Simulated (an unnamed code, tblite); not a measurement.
## A script for CaCd₂As₂ (GFN2-xTB)

These are simulated results from tblite 0.8.0, not measurements. The cell began as a measured structure and was relaxed with r2SCAN in plane waves (unnamed code). All runs are without spin polarisation.

It is trigonal, P-3m1 (No. 164); conventional cell a = 4.409 Å, c = 7.192 Å, 24.21 Å³ an atom. Ca has 6 As at 3.06 Å; Cd has 4 As at 2.71–2.85 Å; As has 4 Cd at 2.71–2.85 Å and 3 Ca at 3.06 Å.

tblite solves periodic systems at the zone centre alone, so the script builds a cluster of 3×3×2 conventional cells (90 atoms), which folds in a coarse mesh of k points.

Input script:

```python
import json
from ase import Atoms
from ase.build import make_supercell
from ase.units import Bohr, GPa, Hartree
from tblite.interface import Calculator

atoms = Atoms(['Ca', 'Cd', 'Cd', 'As', 'As'],
              cell=[[4.40883399, 0.0, 0.0], [-2.20441699, 3.81816223, 0.0], [0.0, 0.0, 7.1920936]],
              scaled_positions=[[0.0, 0.0, 0.0], [0.333333333, 0.666666667, 0.633638308], [0.666666667, 0.333333333, 0.366361692], [0.333333333, 0.666666667, 0.237362324], [0.666666667, 0.333333333, 0.762637676]],
              pbc=True)
cluster = make_supercell(atoms, [[3, 0, 0], [0, 3, 0], [0, 0, 2]])
calc = Calculator('GFN2-xTB', cluster.numbers, cluster.positions / Bohr, lattice=cluster.cell[:] / Bohr, periodic=cluster.pbc)
calc.set('temperature', 0.02 / Hartree)
calc.set('max-iter', 150)
res = calc.singlepoint()
levels = res.get('orbital-energies') * Hartree
nv = round(res.get('orbital-occupations').sum() / 2)
cells = len(cluster) // len(atoms)
out = {'energy_per_cell': res.get('energy') * Hartree / cells, 'homo': levels[nv - 1], 'lumo': levels[nv],
       'stress': (-res.get('virial') * Hartree / cluster.get_volume() / GPa).tolist(), 'charges': res.get('charges')[:len(atoms)].tolist(), 'electrons': 2 * nv / cells}
json.dump(out, open('results.json', 'w'))
for key, value in out.items():
    print(key, value)
```

Command: `python run.py`.

The log:

```
------------------------------------------------------------
  cycle        total energy    energy error   density error
------------------------------------------------------------
      1     -96.87472659204  -9.7155476E+01   5.9127974E-01
      2     -99.64366651524  -2.7689399E+00   4.7706761E-01
      3     -81.14082957525   1.8502837E+01   6.6918901E-01
      4     -115.4209325649  -3.4280103E+01   1.3208743E-01
      5     -114.4318139766   9.8911859E-01   1.5487643E-01
      6     -115.3387323970  -9.0691842E-01   1.0720614E-01
      7     -115.4746100787  -1.3587768E-01   1.3840901E-01
      8     -115.6748726629  -2.0026258E-01   5.7703387E-03
      9     -115.6677524852   7.1201777E-03   1.4550557E-02
     10     -115.6751394866  -7.3870015E-03   1.5666525E-02
     11     -115.6721862990   2.9531876E-03   1.1012729E-02
     12     -115.6759000011  -3.7137021E-03   4.6826001E-03
     13     -115.6763481181  -4.4811705E-04   2.0227264E-03
     14     -115.6764450415  -9.6923346E-05   1.3693850E-03
     15     -115.6764516071  -6.5656192E-06   1.3199050E-03
     16     -115.6764442246   7.3824814E-06   1.4447515E-03
     17     -115.6764638310  -1.9606373E-05   1.3810684E-03
     18     -115.6764688299  -4.9988791E-06   1.2654339E-03
     19     -115.6764697811  -9.5126860E-07   1.1948917E-03
     20     -115.6764694369   3.4423351E-07   1.1433565E-03
     21     -115.6764695924  -1.5546141E-07   1.0492155E-03
     22     -115.6764693568   2.3559629E-07   1.0724803E-03
     23     -115.6764685350   8.2177534E-07   8.1801828E-04
     24     -115.6764699156  -1.3805741E-06   5.8784387E-04
     25     -115.6764710283  -1.1127466E-06   3.4999228E-04
     26     -115.6764713133  -2.8499579E-07   1.5634238E-04
     27     -115.6764713845  -7.1159292E-08   1.2514816E-04
     28     -115.6764713428   4.1716206E-08   1.3268187E-04
     29     -115.6764713961  -5.3358917E-08   1.1127125E-04
     30     -115.6764714797  -8.3618332E-08   7.2622316E-05
     31     -115.6764714882  -8.4409635E-09   6.5334415E-05
     32     -115.6764714957  -7.5402795E-09   6.1448987E-05
     33     -115.6764714975  -1.7974031E-09   5.0138658E-05
     34     -115.6764715024  -4.8404303E-09   2.8517623E-05
     35     -115.6764715036  -1.2123138E-09   2.4015805E-05
     36     -115.6764715030   5.8028604E-10   2.2530056E-05
     37     -115.6764715030   5.7696070E-12   1.7524967E-05
------------------------------------------------------------

energy_per_cell -174.87317333357637
homo -8.94420886485407
lumo -8.93075410781737
stress [[3.2044417761067336, -0.00011816200936814111, -1.7807298190371126e-06], [-0.00011816200936783196, 3.2043053340230925, -1.114220192557671e-06], [-1.7807298189250706e-06, -1.1142201925851046e-06, 0.9620171859091082]]
charges [0.5445770608155076, 0.23398748291829374, 0.23398764277033413, -0.5062919784626985, -0.506289136452451]
electrons 16.0
```

The cycle table is in hartree for the whole cluster, and the lines after it are in eV (the energy for one cell). The printed stress is in GPa and positive in compression, and the pressure is its mean diagonal.

GFN2-xTB gives a level spacing of 0.01 eV, too small to call a gap. On the same cell, plane-wave PBE (unnamed code, 6×6×4 k points and the special points) gives a gap of 0.27 eV and r2SCAN a gap of 0.77 eV; on shared hosts these took about 9.7 and 21 core-seconds on the 5-atom cell. Semilocal gaps usually lie below measured ones.

The same script was run on cells scaled at fixed shape and fractional coordinates:

```tsv
volume (Å³/atom)	energy (meV/atom)	pressure (GPa, positive in compression)	gap (eV)
21.31	85.9	7.57	0.00
22.76	31.3	4.58	0.00
24.21	0.0	2.46	0.01
25.67	-41.3	0.85	0.02
27.12	-44.3	-0.20	0.04
```

The pressure crosses zero near 26.8 Å³/atom, but the curve is too rough for a fit. 

xTB was fitted mostly to molecules, and a small cluster samples few k points, so gaps, pressures and kinks along a curve can be far from a solid's.

Spin-orbit coupling is left out.
